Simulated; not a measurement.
**C2H6B2: inputs that go wrong**

3 inputs were typed for C2H6B2. Each is run as it stands; the log then has to tell whether the result can be used.

Program: an electronic-structure code, Gaussian basis. Level of theory: the settings change from run to run. These are calculated values, not measurements.

## 1. The relaxed structure

An earlier PBE0-D4 in a triple-zeta def2 set relaxation fixed the geometry.

10 atoms, charge 0, spin multiplicity 1.

Atoms are counted from 1 here; the program's logs count them from 0.

Bond lengths: C1–C2 1.507 Å, C1–H5 1.089 Å, C1–H6 1.092 Å, C1–H7 1.179 Å, C2–B3 1.484 Å, C2–B4 1.654 Å, C2–H8 1.085 Å, B3–B4 1.601 Å, B3–H9 1.185 Å, B4–H10 1.190 Å. Angles: C2–C1–H5 116.4°, C2–C1–H6 112.9°, C2–C1–H7 108.7°, H5–C1–H6 112.3°, H5–C1–H7 109.6°, H6–C1–H7 94.7°, C1–C2–B3 113.3°, C1–C2–B4 70.3°, C1–C2–H8 115.1°, B3–C2–B4 61.1°, B3–C2–H8 131.5°, B4–C2–H8 135.6°, C2–B3–B4 64.7°, C2–B3–H9 136.2°, B4–B3–H9 146.8°, C2–B4–B3 54.2°, C2–B4–H10 133.1°, B3–B4–H10 149.8°.

Geometry (Å):

```csv
atom,x (Å),y (Å),z (Å)
C1,-0.7319,0.5571,-0.5179
C2,-0.4126,-0.6210,0.3661
B3,0.7131,-0.3670,1.2995
B4,0.9886,0.0258,-0.2277
H5,-1.1266,0.3271,-1.5064
H6,-1.3155,1.3251,-0.0068
H7,0.2350,1.2235,-0.6222
H8,-0.9972,-1.5139,0.1710
H9,1.1354,-0.8695,2.2860
H10,1.5949,-0.1384,-1.2385
```

## 2. Attempt 1

in.yaml reads:

```yaml
crystal:
  periodic: [false, false, false]
  atoms:
    - {symbol: C, position_ang: [-0.731896, 0.557083, -0.517868]}
    - {symbol: C, position_ang: [-0.412606, -0.621000, 0.366067]}
    - {symbol: B, position_ang: [0.713105, -0.367014, 1.299518]}
    - {symbol: B, position_ang: [0.988586, 0.025756, -0.227694]}
    - {symbol: H, position_ang: [-1.126579, 0.327111, -1.506413]}
    - {symbol: H, position_ang: [-1.315488, 1.325121, -0.006844]}
    - {symbol: H, position_ang: [0.235005, 1.223539, -0.622244]}
    - {symbol: H, position_ang: [-0.997249, -1.513925, 0.171014]}
    - {symbol: H, position_ang: [1.135449, -0.869546, 2.285987]}
    - {symbol: H, position_ang: [1.594874, -0.138424, -1.238522]}
basis:
  gaussian: {orbitals: def2-TZVPP}
total_charge: 1
magnetization: {spin_polarized: true, initial_magnetization: 1}
hamiltonian: {xc: {name: HF}}
correlation: {method: mp2, frozen_orbitals: {C: 0}}
```

Command:

```sh
$ dft run in.yaml --threads 2 --pin off --events-out ev --progress --plain --max-ram 4352MiB
```

The program printed:

```text
Functional definition: HF
  name "HF"
  cite "Fock, Z. Phys. 61, 126 (1930) doi:10.1007/BF01340294"
  parent pbe
  exchange = exact_x
  correlation = 0
Error: "frozen_orbitals" has no count for B
```

Wall time 0.05 s (2 threads of Arm Neoverse V1, shared host).

Diagnosis: The program refused the input. Frozen orbitals are typed for one element alone, and the program wants a count for each. It also asks for charge 1 and multiplicity 2, another species or state than the molecule above. Fix: leave frozen_orbitals out, or give every element a count that its core really has, and set charge and spin to those of the species named.

## 3. Attempt 2

in.yaml reads:

```yaml
crystal:
  periodic: [false, false, false]
  atoms:
    - {symbol: C, position_ang: [-1.677640, 1.331036, -1.062504]}
    - {symbol: C, position_ang: [-0.967853, -1.320743, 0.365197]}
    - {symbol: B, position_ang: [1.505337, -0.606847, 2.339539]}
    - {symbol: B, position_ang: [2.108002, 0.090177, -0.353398]}
    - {symbol: H, position_ang: [-2.444453, 0.724965, -3.233071]}
    - {symbol: H, position_ang: [-2.939683, 3.087498, 0.221250]}
    - {symbol: H, position_ang: [0.464132, 2.624891, -1.440806]}
    - {symbol: H, position_ang: [-2.037318, -3.286287, 0.494253]}
    - {symbol: H, position_ang: [2.443110, -1.980168, 4.983358]}
    - {symbol: H, position_ang: [3.544626, -0.180555, -2.975826]}
basis:
  gaussian: {orbitals: def2-mTZVP}
hamiltonian: {xc: {name: HF}}
correlation: {method: rpa, electrons: all}
```

The command is unchanged.

The program printed, shortened:

```text
Functional definition: HF
  name "HF"
  cite "Fock, Z. Phys. 61, 126 (1930) doi:10.1007/BF01340294"
  parent pbe
[...]
914 factors; integrals over basis functions are off by at most 2.6e-4 eV
[...]
mean field -3451.20937085 eV, -126.8296050649 hartree, gradient 2.3e-6 eV, S^2 0.000000; 13 other end points of the search recorded, 0 dependent functions left out; unrestricted orbitals would lower it
[...]
unrestricted determinant -3467.44844934 eV, -127.4263801923 hartree, S^2 5.7642
reference -3451.20937085 eV, -126.8296050649 hartree; 14, 14 occupied and 80, 80 virtual orbitals, 914 factors
Total energy: -3471.45045759 eV, -127.5734512827 hartree
```

Run time: 6 s. Hardware: 2 threads of Arm Neoverse V1, shared host.

Diagnosis: It ended without an error, which proves nothing about the input. The geometry is stretched to more than twice its size. The shortest distance is 2.24 Å (C2–H8), against 1.08 Å in the relaxed molecule. Its coordinates are also moved off the relaxed structure. Its energy is no property of the relaxed molecule. Cure: use the relaxed coordinates.

## 4. Attempt 3

in.yaml reads:

```yaml
crystal:
  periodic: [false, false, false]
  atoms:
    - {symbol: C, position_ang: [-0.729877, 0.661285, -0.662472]}
    - {symbol: C, position_ang: [-0.564675, -0.583119, 0.215177]}
    - {symbol: B, position_ang: [0.727398, -0.582732, 1.452107]}
    - {symbol: B, position_ang: [1.182856, 0.153734, -0.224220]}
    - {symbol: H, position_ang: [-1.138596, 0.425408, -1.746131]}
    - {symbol: H, position_ang: [-1.229318, 1.046843, 0.079839]}
    - {symbol: H, position_ang: [0.083529, 1.043838, -0.231145]}
    - {symbol: H, position_ang: [-1.008481, -1.526175, 0.078097]}
    - {symbol: H, position_ang: [1.227957, -0.917766, 2.491526]}
    - {symbol: H, position_ang: [1.643437, -0.073826, -1.082511]}
basis:
  gaussian: {orbitals: STO-3G, final_grid: {core_spheres: 20, valence_spheres: 16, degree: 47}}
magnetization: {spin_polarized: true, initial_magnetization: 3}
hamiltonian: {xc: {name: PBE-QIDH}}
output: {forces: true}
```

The command is unchanged.

The program printed:

```text
Error: a molecule whose nuclei and cores have a total charge of 28 cannot have a net charge of 0 together with 3 unpaired electrons
```

Wall time 0.05 s (2 threads of Arm Neoverse V1, shared host).

**Diagnosis.** The program refused the input. The number of unpaired electrons doesn't fit the electron count. Its coordinates are also moved off the relaxed structure. Cure: make charge and initial_magnetization agree: an even electron count takes an even number of unpaired electrons.

## 5. How the tries ended

```
attempt            level      ended                                                                                    cause    time
      1   MP2/def2-TZVPP    refused  frozen orbitals are typed for one element alone, and the program wants a count for each  0.05 s
      2   RPA/def2-mTZVP  converged                                    the geometry is stretched to more than twice its size     6 s
      3  PBE-QIDH/STO-3G    refused                          the number of unpaired electrons doesn't fit the electron count  0.05 s
```

2 refused, 1 converged. A refusal costs next to no computing time. The dangerous case is the input that converges on a wrong geometry, charge, spin, basis or grid: often only a look at the input shows it.
